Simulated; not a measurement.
**Ionisation of Au: one atom, several choices of relativity**

How much does the choice of relativity matter for taking an electron from Au? Both Au ([Xe] 4f14 5d10 6s1) and Au⁺ ([Xe] 4f14 5d10) are run for each choice.

Method: Kohn-Sham, PBE, spin-unpolarised, spherical densities. Code: a radial shooting solver on a logarithmic mesh, Libxc functionals.

2 further runs of the same task are left out: 2 set aside as unsound or not needed.

## Step 1: The atom as given

* element: gold (Z = 79)
* charge: 0
* electrons: 79
* configuration: [Xe] 4f14 5d10 6s1
* ion: Au⁺, [Xe] 4f14 5d10
* choices: non-relativistic; scalar-relativistic; Dirac, 2j+1 shares; scalar-relativistic, finite nucleus; Dirac, 2j+1 shares, finite nucleus; Dirac, c × 10; Dirac, c × 0.75; Dirac, c × 100

Outer shells as boxes (Hund's rule):

Au
```
[Xe] core
4f [↑↓][↑↓][↑↓][↑↓][↑↓][↑↓][↑↓]
5d [↑↓][↑↓][↑↓][↑↓][↑↓]
6s [↑ ]
```

Au⁺
```
[Xe] core
4f [↑↓][↑↓][↑↓][↑↓][↑↓][↑↓][↑↓]
5d [↑↓][↑↓][↑↓][↑↓][↑↓]
```

## Step 2: non-relativistic: Au

The run's settings:

```text
Z 79
configuration [Xe] 4f14 5d10 6s1
relativity non-relativistic
functional pbe,pbe
spin unpolarised
nucleus point
```

## Step 3: non-relativistic: Au⁺

The run's settings:

```text
Z 79
configuration [Xe] 4f14 5d10
relativity non-relativistic
functional pbe,pbe
spin unpolarised
nucleus point
```

## Step 4: scalar-relativistic: Au

The run's settings:

```text
Z 79
configuration [Xe] 4f14 5d10 6s1
relativity scalar-relativistic
functional pbe,pbe
spin unpolarised
nucleus point
c 137.035999084
```

## Step 5: scalar-relativistic: Au⁺

The run's settings:

```text
Z 79
configuration [Xe] 4f14 5d10
relativity scalar-relativistic
functional pbe,pbe
spin unpolarised
nucleus point
c 137.035999084
```

## Step 6: Dirac, 2j+1 shares: Au

The run's settings:

```text
Z 79
configuration [Xe] 4f14 5d10 6s1
relativity Dirac
functional pbe,pbe
spin unpolarised
j_filling average
nucleus point
c 137.035999084
```

## Step 7: Dirac, 2j+1 shares: Au⁺

Settings, as their differences from step 6:

```diff
@@ -1,3 +1,3 @@
 Z 79
-configuration [Xe] 4f14 5d10 6s1
+configuration [Xe] 4f14 5d10
 relativity Dirac
```

## Step 8: scalar-relativistic, finite nucleus: Au

The run's settings:

```text
Z 79
configuration [Xe] 4f14 5d10 6s1
relativity scalar-relativistic
functional pbe,pbe
spin unpolarised
nucleus finite rms 5.4371 fm
c 137.035999084
```

## Step 9: scalar-relativistic, finite nucleus: Au⁺

The run's settings:

```text
Z 79
configuration [Xe] 4f14 5d10
relativity scalar-relativistic
functional pbe,pbe
spin unpolarised
nucleus finite rms 5.4371 fm
c 137.035999084
```

## Step 10: Dirac, 2j+1 shares, finite nucleus: Au

The run's settings:

```text
Z 79
configuration [Xe] 4f14 5d10 6s1
relativity Dirac
functional pbe,pbe
spin unpolarised
j_filling average
nucleus finite rms 5.4371 fm
c 137.035999084
```

## Step 11: Dirac, 2j+1 shares, finite nucleus: Au⁺

Settings, as their differences from step 10:

```diff
@@ -1,3 +1,3 @@
 Z 79
-configuration [Xe] 4f14 5d10 6s1
+configuration [Xe] 4f14 5d10
 relativity Dirac
```

## Step 12: Dirac, c × 10: Au

The run's settings:

```text
Z 79
configuration [Xe] 4f14 5d10 6s1
relativity Dirac
functional pbe,pbe
spin unpolarised
j_filling average
nucleus point
c 1370.35999
```

## Step 13: Dirac, c × 10: Au⁺

Settings, as their differences from step 12:

```diff
@@ -1,3 +1,3 @@
 Z 79
-configuration [Xe] 4f14 5d10 6s1
+configuration [Xe] 4f14 5d10
 relativity Dirac
```

## Step 14: Dirac, c × 0.75: Au

The run's settings:

```text
Z 79
configuration [Xe] 4f14 5d10 6s1
relativity Dirac
functional pbe,pbe
spin unpolarised
j_filling average
nucleus point
c 102.777
```

## Step 15: Dirac, c × 0.75: Au⁺

The run's settings:

```text
Z 79
configuration [Xe] 4f14 5d10
relativity Dirac
functional pbe,pbe
spin unpolarised
j_filling average
nucleus point
c 102.777
```

## Step 16: Dirac, c × 100: Au

The run's settings:

```text
Z 79
configuration [Xe] 4f14 5d10 6s1
relativity Dirac
functional pbe,pbe
spin unpolarised
j_filling average
nucleus point
c 13703.59991
```

## Step 17: Dirac, c × 100: Au⁺

Settings, as their differences from step 16:

```diff
@@ -1,3 +1,3 @@
 Z 79
-configuration [Xe] 4f14 5d10 6s1
+configuration [Xe] 4f14 5d10
 relativity Dirac
```

What does the calculation give? Wanted: for each run, relativity; E(Au); Δ-SCF; −ε(HOMO); <r> HOMO; error.

The runs gave:

```
                         relativity  E(Au) (hartree)  Δ-SCF (eV)  −ε(HOMO) (eV)  <r> HOMO (bohr)  error (eV)
                   non-relativistic      -17869.1361       7.284          4.121            3.374       -1.94
                scalar-relativistic      -19011.8709       9.409          5.762            2.867       +0.18
                 Dirac, 2j+1 shares      -19048.0965       9.427          5.780            2.867       +0.20
scalar-relativistic, finite nucleus      -19007.6191       9.402          5.757            2.869       +0.18
 Dirac, 2j+1 shares, finite nucleus      -19043.7959       9.420          5.775            2.868       +0.19
                      Dirac, c × 10      -17879.0216       7.300          4.132            3.370       -1.93
                    Dirac, c × 0.75      -20408.5425      12.707          5.054            1.736       +3.48
                     Dirac, c × 100      -17869.2348       7.285          4.121            3.374       -1.94
```

The NIST Atomic Spectra Database lists 9.226 eV (measured). The smallest miss is that of scalar-relativistic, finite nucleus (+0.18 eV), the largest that of non-relativistic (-1.94 eV). Runs with a scaled speed of light are not ranked. The ionisation energies span 5.42 eV, the total energies of Au 69101 eV (scaled speeds of light included): most of the change in the total cancels in the difference. From the non-relativistic level to Dirac, 2j+1 shares, finite nucleus the 1s level goes from -73073 to -80610 eV and the ionisation energy moves by +2.14 eV. Levels marked c × scale the speed of light and are no model of nature. Spin polarisation and multiplet splitting of open shells are left out at every level. The highest level changes shell from one choice to another, so −ε(HOMO) and Δ-SCF need not concern the same electron.

**Sources of the measured values.**

NIST Atomic Spectra Database reports: ionisation energy of Au 9.22555 eV.

Cost: 16 timed runs behind this took 0.16 to 0.26 s of wall time each (median 0.23 s), on one thread (processor not recorded).
